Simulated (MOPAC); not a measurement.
# RM1 run of C6F6 (hexafluorobenzene)

Wanted: a structure relaxation of C6F6 (hexafluorobenzene). 

Program for the calculation: MOPAC 23.2.5.

6 further runs of the same task are left out: 6 set aside as unsound or not needed.

**Experimental background.**

CRC Handbook of Chemistry and Physics quotes, for the gas at 298.15 K: heat of formation -228.3 kcal/mol.

The runs below are set against these values where they give the same quantity.

### 1 The molecule

C6F6: 12 atoms, total charge 0, spin state singlet. SMILES: `Fc1c(F)c(F)c(F)c(F)c1F`. All atoms were displaced at random from a relaxed shape. The run starts from this shape.

Bond lengths: F1–C2 1.301 Å, C2–C3 1.400 Å, C3–F4 1.337 Å, C3–C5 1.382 Å, C5–F6 1.332 Å, C5–C7 1.379 Å, C7–F8 1.333 Å, C7–C9 1.397 Å, C9–F10 1.323 Å, C2–C11 1.381 Å, C9–C11 1.399 Å, C11–F12 1.352 Å. Some angles: F1–C2–C3 120.7°, F1–C2–C11 121.4°, C3–C2–C11 117.8°, C2–C3–F4 119.1°, C2–C3–C5 121.1°, F4–C3–C5 119.8°, C3–C5–F6 119.7°, C3–C5–C7 120.3°, F6–C5–C7 119.9°, C5–C7–F8 120.8°.

### 2 A structure relaxation at RM1

job.mop reads:

```
RM1 MULLIK EF CHARGE=0 CYCLES=300 GNORM=0.05 BONDS DISP AUX(PRECISION=9) THREADS=1
C6F6
Fc1c(F)c(F)c(F)c(F)c1F
F      1.799951 1    -1.730737 1    -1.059864 1
C      0.948652 1    -0.889174 1    -0.549683 1
C     -0.024066 1    -0.281437 1    -1.351620 1
F     -0.047364 1    -0.551200 1    -2.660484 1
C     -0.944431 1     0.598594 1    -0.814385 1
F     -1.864169 1     1.154361 1    -1.601443 1
C     -0.934987 1     0.877927 1     0.535671 1
F     -1.826370 1     1.714926 1     1.066207 1
C      0.015175 1     0.280013 1     1.367576 1
F      0.037875 1     0.526982 1     2.666907 1
C      0.933352 1    -0.611688 1     0.803287 1
F      1.857115 1    -1.197420 1     1.597148 1
```

On the command line:

```bash
$ mopac job.mop
```

job.out:

```text
MOPAC v23.2.5
RM1 CALCULATION RESULTS

 *  RM1        - The RM1 Hamiltonian to be used
 *
 *
 *
 *                 CHARGE ON SYSTEM = 0
 *
 *
 *
 *  EF         - USE EF ROUTINE FOR MINIMUM SEARCH
 *  THREADS=1  - MULTI-THREADING NOT USED
 *  CYCLES=    - DO A MAXIMUM OF 300 STEPS
 *  GNORM      - EXIT WHEN GRADIENT NORM DROPS BELOW 0.050
 *  AUX        - OUTPUT AUXILIARY INFORMATION
 *  DISP       - PRINT DISPERSION AND HYDROGEN BOND ENERGIES
 *  BONDS      - FINAL BOND-ORDER MATRIX TO BE PRINTED
 *  MULLIK     - THE MULLIKEN ANALYSIS TO BE PERFORMED
RM1 MULLIK EF CHARGE=0 CYCLES=300 GNORM=0.05 BONDS DISP AUX(PRECISION=9) THREADS=1
 C6F6
 Fc1c(F)c(F)c(F)c(F)c1F
   ATOM   CHEMICAL          X               Y               Z
  NUMBER   SYMBOL      (ANGSTROMS)     (ANGSTROMS)     (ANGSTROMS)

     1       F          1.79995100  *  -1.73073700  *  -1.05986400  *
     2       C          0.94865200  *  -0.88917400  *  -0.54968300  *
     3       C         -0.02406600  *  -0.28143700  *  -1.35162000  *
     4       F         -0.04736400  *  -0.55120000  *  -2.66048400  *
     5       C         -0.94443100  *   0.59859400  *  -0.81438500  *
     6       F         -1.86416900  *   1.15436100  *  -1.60144300  *
     7       C         -0.93498700  *   0.87792700  *   0.53567100  *
     8       F         -1.82637000  *   1.71492600  *   1.06620700  *
     9       C          0.01517500  *   0.28001300  *   1.36757600  *
    10       F          0.03787500  *   0.52698200  *   2.66690700  *
    11       C          0.93335200  *  -0.61168800  *   0.80328700  *
    12       F          1.85711500  *  -1.19742000  *   1.59714800  *

          CARTESIAN COORDINATES

    NO.       ATOM           X           Y           Z

     1         F          1.8000     -1.7307     -1.0599
     2         C          0.9487     -0.8892     -0.5497
     3         C         -0.0241     -0.2814     -1.3516
     4         F         -0.0474     -0.5512     -2.6605
     5         C         -0.9444      0.5986     -0.8144
     6         F         -1.8642      1.1544     -1.6014
     7         C         -0.9350      0.8779      0.5357
     8         F         -1.8264      1.7149      1.0662
     9         C          0.0152      0.2800      1.3676
    10         F          0.0379      0.5270      2.6669
    11         C          0.9334     -0.6117      0.8033
    12         F          1.8571     -1.1974      1.5971

           Empirical Formula: C6 F6  =    12 atoms

      MOLECULAR POINT GROUP   :   D3d

      RHF CALCULATION, NO. OF DOUBLY OCCUPIED LEVELS = 33

          Geometry optimization using EF

          DIAGONAL MATRIX USED AS START HESSIAN

 CYCLE:     1 TIME:   0.008 TIME LEFT:  2.00D  GRAD.:   146.292 HEAT: -228.7549
 CYCLE:     2 TIME:   0.008 TIME LEFT:  2.00D  GRAD.:    55.104 HEAT: -231.4410
 CYCLE:     3 TIME:   0.008 TIME LEFT:  2.00D  GRAD.:    36.740 HEAT: -231.8241
 CYCLE:     4 TIME:   0.008 TIME LEFT:  2.00D  GRAD.:    15.873 HEAT: -232.0057
 CYCLE:     5 TIME:   0.008 TIME LEFT:  2.00D  GRAD.:    15.157 HEAT: -232.0298
 CYCLE:     6 TIME:   0.000 TIME LEFT:  2.00D  GRAD.:    16.623 HEAT: -232.0358
 CYCLE:     7 TIME:   0.000 TIME LEFT:  2.00D  GRAD.:    13.738 HEAT: -232.0465
 CYCLE:     8 TIME:   0.008 TIME LEFT:  2.00D  GRAD.:    14.745 HEAT: -232.0489
 CYCLE:     9 TIME:   0.000 TIME LEFT:  2.00D  GRAD.:     4.890 HEAT: -232.0810
 CYCLE:    10 TIME:   0.008 TIME LEFT:  2.00D  GRAD.:     2.081 HEAT: -232.0848
 CYCLE:    11 TIME:   0.008 TIME LEFT:  2.00D  GRAD.:     5.868 HEAT: -232.0832
 CYCLE:    12 TIME:   0.000 TIME LEFT:  2.00D  GRAD.:     8.661 HEAT: -232.0789
 CYCLE:    13 TIME:   0.008 TIME LEFT:  2.00D  GRAD.:     4.499 HEAT: -232.0880
 CYCLE:    14 TIME:   0.008 TIME LEFT:  2.00D  GRAD.:     3.505 HEAT: -232.0899
 CYCLE:    15 TIME:   0.000 TIME LEFT:  2.00D  GRAD.:     7.359 HEAT: -232.0848
 CYCLE:    16 TIME:   0.000 TIME LEFT:  2.00D  GRAD.:     4.449 HEAT: -232.0901
 CYCLE:    17 TIME:   0.008 TIME LEFT:  2.00D  GRAD.:     5.484 HEAT: -232.0871
 CYCLE:    18 TIME:   0.000 TIME LEFT:  2.00D  GRAD.:     5.866 HEAT: -232.0886
 CYCLE:    19 TIME:   0.008 TIME LEFT:  2.00D  GRAD.:     4.647 HEAT: -232.0899
 CYCLE:    20 TIME:   0.000 TIME LEFT:  2.00D  GRAD.:     1.543 HEAT: -232.0931
 CYCLE:    21 TIME:   0.000 TIME LEFT:  2.00D  GRAD.:     2.610 HEAT: -232.0922
 CYCLE:    22 TIME:   0.008 TIME LEFT:  2.00D  GRAD.:     1.262 HEAT: -232.0935
 CYCLE:    23 TIME:   0.000 TIME LEFT:  2.00D  GRAD.:     1.695 HEAT: -232.0934
 CYCLE:    24 TIME:   0.000 TIME LEFT:  2.00D  GRAD.:     0.233 HEAT: -232.0939
 CYCLE:    25 TIME:   0.008 TIME LEFT:  2.00D  GRAD.:     0.182 HEAT: -232.0939
 CYCLE:    26 TIME:   0.000 TIME LEFT:  2.00D  GRAD.:     0.177 HEAT: -232.0940
 CYCLE:    27 TIME:   0.008 TIME LEFT:  2.00D  GRAD.:     0.089 HEAT: -232.0941
 CYCLE:    28 TIME:   0.000 TIME LEFT:  2.00D  GRAD.:     0.058 HEAT: -232.0941
 CYCLE:    29 TIME:   0.000 TIME LEFT:  2.00D  GRAD.:     0.066 HEAT: -232.0941
 CYCLE:    30 TIME:   0.008 TIME LEFT:  2.00D  GRAD.:     0.056 HEAT: -232.0941
 CYCLE:    31 TIME:   0.000 TIME LEFT:  2.00D  GRAD.:     0.041 HEAT: -232.0941

     GRADIENT =  0.04083 IS LESS THAN CUTOFF =  0.05000

 -------------------------------------------------------------------------------
 RM1 MULLIK EF CHARGE=0 CYCLES=300 GNORM=0.05 BONDS DISP AUX(PRECISION=9) THREADS=1
 C6F6
 Fc1c(F)c(F)c(F)c(F)c1F

     GEOMETRY OPTIMISED USING EIGENVECTOR FOLLOWING (EF).
     SCF FIELD WAS ACHIEVED

                              RM1 CALCULATION

          FINAL HEAT OF FORMATION =       -232.09408 KCAL/MOL =    -971.08161 KJ/MOL

          TOTAL ENERGY            =     -84729.54145 KCAL/MOL = ELECTRONIC ENERGY + CORE-CORE REPULSION
          ENERGY OF ATOMS         =      84497.44737 KCAL/MOL
                              SUM =       -232.09408 KCAL/MOL
          DISPERSION ENERGY       =          0.00000 KCAL/MOL
                              SUM =       -232.09408 KCAL/MOL = FINAL HEAT OF FORMATION

          TOTAL ENERGY            =      -3674.22067 EV
          ELECTRONIC ENERGY       =     -13267.28194 EV
          CORE-CORE REPULSION     =       9593.06128 EV
          COSMO AREA              =        161.85 SQUARE ANGSTROMS
          COSMO VOLUME            =        158.72 CUBIC ANGSTROMS

          GRADIENT NORM           =          0.04083          =       0.01179 PER ATOM
          IONIZATION POTENTIAL    =         10.652603 EV
          HOMO LUMO ENERGIES (EV) =        -10.653 -1.473
          NO. OF FILLED LEVELS    =         33
          MOLECULAR WEIGHT        =        186.0564         POINT GROUP:  D6h

          MOLECULAR DIMENSIONS (Angstroms)

            Atom       Atom       Distance
            F    10    F     4     5.44904
            F     8    F     1     4.71925
            F    10    F    12     0.00426

          SCF CALCULATIONS        =         42

          WALL-CLOCK TIME         =      0.141 SECONDS
          COMPUTATION TIME        =      0.135 SECONDS

   ATOM   CHEMICAL          X               Y               Z
  NUMBER   SYMBOL      (ANGSTROMS)     (ANGSTROMS)     (ANGSTROMS)

     1       F          1.81568046  *  -1.73338483  *  -1.06691691  *
     2       C          0.93407709  *  -0.89906037  *  -0.55035571  *
     3       C         -0.02547361  *  -0.28997160  *  -1.37685812  *
     4       F         -0.04501922  *  -0.55269114  *  -2.66939886  *
     5       C         -0.96445393  *   0.59905965  *  -0.82628219  *
     6       F         -1.86623050  *   1.16940485  *  -1.60188025  *
     7       C         -0.94263927  *   0.88037044  *   0.55046144  *
     8       F         -1.82374009  *   1.71521900  *   1.06701333  *
     9       C          0.01715047  *   0.27139250  *   1.37696745  *
    10       F          0.03774042  *   0.53543489  *   2.66924900  *
    11       C          0.95485389  *  -0.61898209  *   0.82669112  *
    12       F          1.85465269  *  -1.19208304  *   1.60263005  *

                             CARTESIAN COORDINATES

   1    F        1.815680456    -1.733384828    -1.066916910
   2    C        0.934077090    -0.899060374    -0.550355710
   3    C       -0.025473615    -0.289971604    -1.376858122
   4    F       -0.045019219    -0.552691143    -2.669398855
   5    C       -0.964453930     0.599059645    -0.826282193
   6    F       -1.866230495     1.169404853    -1.601880255
   7    C       -0.942639275     0.880370442     0.550461438
   8    F       -1.823740094     1.715219002     1.067013326
   9    C        0.017150465     0.271392499     1.376967453
  10    F        0.037740422     0.535434887     2.669249001
  11    C        0.954853888    -0.618982086     0.826691116
  12    F        1.854652692    -1.192083043     1.602630052

           Empirical Formula: C6 F6  =    12 atoms

      MOLECULAR POINT GROUP   :   D6h

                  EIGENVALUES
 -44.08709 -43.65098 -43.65059 -42.80501 -42.80461 -42.32110 -36.68497 -30.20346
 -30.20272 -25.06026 -25.06006 -21.47121 -21.42345 -21.16779 -19.63106 -19.36042
 -19.36000 -19.07239 -19.07226 -18.70328 -18.70315 -17.95780 -17.95767 -17.77952
 -17.48017 -17.42139 -17.42127 -15.21742 -15.21702 -14.15059 -13.13978 -10.65284
 -10.65260  -1.47258  -1.47246   0.79694   1.20814   1.81961   1.81968   2.59265
   2.59299   2.67306   3.36295   3.59088   3.59103   4.37297   4.37311   5.03365

              NET ATOMIC CHARGES AND DIPOLE CONTRIBUTIONS

  ATOM NO.   TYPE          CHARGE      No. of ELECS.   s-Pop       p-Pop
    1          F          -0.114999        7.1150     1.90777     5.20723
    2          C           0.114993        3.8850     1.14616     2.73884
    3          C           0.115005        3.8850     1.14616     2.73884
    4          F          -0.114991        7.1150     1.90776     5.20724
    5          C           0.114986        3.8850     1.14618     2.73883
    6          F          -0.114989        7.1150     1.90775     5.20724
    7          C           0.114998        3.8850     1.14618     2.73882
    8          F          -0.114998        7.1150     1.90776     5.20723
    9          C           0.115022        3.8850     1.14616     2.73882
   10          F          -0.114997        7.1150     1.90776     5.20723
   11          C           0.114975        3.8850     1.14617     2.73885
   12          F          -0.115006        7.1150     1.90777     5.20724
 DIPOLE           X         Y         Z       TOTAL
 POINT-CHG.    -0.000     0.001    -0.000     0.001
 HYBRID        -0.000    -0.000    -0.000     0.000
 SUM           -0.000     0.001    -0.000     0.001

          ATOMIC ORBITAL ELECTRON POPULATIONS

     Atom    s        px        py        pz
    1  F   1.90777   1.65699   1.68358   1.86667
    2  C   1.14616   0.90840   0.94328   0.88716
    3  C   1.14616   0.96177   0.98642   0.79064
    4  F   1.90776   1.96081   1.92875   1.31768
    5  C   1.14618   0.90579   0.96881   0.86423
    6  F   1.90775   1.64292   1.82855   1.73576
    7  C   1.14618   0.90844   0.94317   0.88721
    8  F   1.90776   1.65735   1.68321   1.86667
    9  C   1.14616   0.96193   0.98616   0.79073
   10  F   1.90776   1.96079   1.92847   1.31797
   11  C   1.14617   0.90633   0.96839   0.86414
   12  F   1.90777   1.64439   1.82727   1.73557

          BONDING CONTRIBUTION OF EACH M.O.

  0.8281  0.7361  0.7360  0.6153  0.6152  0.5441  1.4369  1.3849  1.3848  1.4030
  1.4030  1.2139  1.4435  1.3225  0.7586  1.5467  1.5467  0.9491  0.9492  0.4407
  0.4407  0.2203  0.2203  0.1917  0.0938  0.1616  0.1615  1.0233  1.0234  1.0399
  1.2414  1.5593  1.5593 -2.2203 -2.2203 -2.1917 -2.3394 -2.1725 -2.1725 -1.8809
 -1.8809 -1.9623 -1.8399 -1.9482 -1.9482 -1.8182 -1.8182 -1.7811

            (VALENCIES)   BOND ORDERS

     1  F     (1.127)     2  C 1.019     3  C 0.041    11  C 0.041

     2  C     (3.905)     3  C 1.333    11  C 1.332     1  F 1.019     7  C 0.095     4  F 0.041    12  F 0.041
                          5  C 0.013     9  C 0.013

     3  C     (3.905)     2  C 1.333     5  C 1.332     4  F 1.019     9  C 0.095     1  F 0.041     6  F 0.041
                          7  C 0.013    11  C 0.013

     4  F     (1.127)     3  C 1.019     2  C 0.041     5  C 0.041

     5  C     (3.905)     7  C 1.333     3  C 1.332     6  F 1.019    11  C 0.095     8  F 0.041     4  F 0.041
                          9  C 0.013     2  C 0.013

     6  F     (1.127)     5  C 1.019     7  C 0.041     3  C 0.041

     7  C     (3.905)     5  C 1.333     9  C 1.332     8  F 1.019     2  C 0.095     6  F 0.041    10  F 0.041
                          3  C 0.013    11  C 0.013

     8  F     (1.127)     7  C 1.019     5  C 0.041     9  C 0.041

     9  C     (3.905)    11  C 1.333     7  C 1.332    10  F 1.019     3  C 0.095    12  F 0.041     8  F 0.041
                          5  C 0.013     2  C 0.013

    10  F     (1.127)     9  C 1.019    11  C 0.041     7  C 0.041

    11  C     (3.905)     9  C 1.333     2  C 1.332    12  F 1.019     5  C 0.095    10  F 0.041     1  F 0.041
                          7  C 0.013     3  C 0.013

    12  F     (1.127)    11  C 1.019     9  C 0.041     2  C 0.041

           MULLIKEN POPULATION ANALYSIS

        MULLIKEN POPULATIONS AND CHARGES

      NO.  ATOM   POPULATION      CHARGE
        1    F     7.131307     -0.131307
        2    C     3.868700      0.131300
        3    C     3.868684      0.131316
        4    F     7.131303     -0.131303
        5    C     3.868703      0.131297
        6    F     7.131301     -0.131301
        7    C     3.868690      0.131310
        8    F     7.131308     -0.131308
        9    C     3.868666      0.131334
       10    F     7.131306     -0.131306
       11    C     3.868718      0.131282
       12    F     7.131314     -0.131314

          Chemical-Potential Equalization

          Energy                    =                  NaN   kcal/mol
          Pot(1)                    =                  NaN   eV
          Dipole correction(1)      =                  NaN   au

 *                    *
 * JOB ENDED NORMALLY *
 *                    *

 TOTAL JOB TIME:             0.14 SECONDS

 == MOPAC DONE ==
```

Run time: 0.16 s. Hardware: 1 thread of Arm Neoverse V1, shared host.

Steps, from the record of the run:

```
step  energy from the first frame kept (eV)  largest force (eV/Å)
   0                                 0.0000                3.4780
   2                                -0.1331                0.6758
   4                                -0.1420                0.2783
   6                                -0.1427                0.3185
   8                                -0.1442                0.0937
  10                                -0.1443                0.1134
  12                                -0.1445                0.0972
  14                                -0.1444                0.1314
  16                                -0.1445                0.1342
  18                                -0.1446                0.0953
  20                                -0.1447                0.0673
  22                                -0.1448                0.0361
  24                                -0.1448                0.0035
  26                                -0.1448                0.0019
  28                                -0.1448                0.0011
  30                                -0.1448                0.0009
```

After the run. Bond lengths: F1–C2 1.319 Å, C2–C3 1.405 Å, C3–F4 1.319 Å, C3–C5 1.405 Å, C5–F6 1.319 Å, C5–C7 1.405 Å, C7–F8 1.319 Å, C7–C9 1.405 Å, C9–F10 1.319 Å, C2–C11 1.405 Å, C9–C11 1.405 Å, C11–F12 1.319 Å. Some angles: F1–C2–C3 120.0°, F1–C2–C11 120.0°, C3–C2–C11 120.0°, C2–C3–F4 120.0°, C2–C3–C5 120.0°, F4–C3–C5 120.0°, C3–C5–F6 120.0°, C3–C5–C7 120.0°, F6–C5–C7 120.0°, C5–C7–F8 120.0°.

### 3 Summary of results

At RM1:

| quantity | value |
| --- | --- |
| total energy at the end | -135.02512 Eh |
| dipole moment | 0.00 D |
| HOMO energy | -10.65 eV |
| LUMO energy | -1.47 eV |
| HOMO–LUMO gap | 9.18 eV |
| heat of formation | -232.1 kcal/mol |

What this shows: At the final geometry: Bond lengths: F1–C2 1.319 Å, C2–C3 1.405 Å, C3–F4 1.319 Å, C3–C5 1.405 Å, C5–F6 1.319 Å, C5–C7 1.405 Å, C7–F8 1.319 Å, C7–C9 1.405 Å, C9–F10 1.319 Å, C2–C11 1.405 Å, C9–C11 1.405 Å, C11–F12 1.319 Å. Some angles: F1–C2–C3 120.0°, F1–C2–C11 120.0°, C3–C2–C11 120.0°, C2–C3–F4 120.0°, C2–C3–C5 120.0°, F4–C3–C5 120.0°, C3–C5–F6 120.0°, C3–C5–C7 120.0°, F6–C5–C7 120.0°, C5–C7–F8 120.0°. The optimisation took 30 steps and changed the energy by -0.145 eV. The measured heat of formation at 298 K is -228.3 kcal/mol (CRC Handbook of Chemistry and Physics); the method is off by -3.7 kcal/mol.
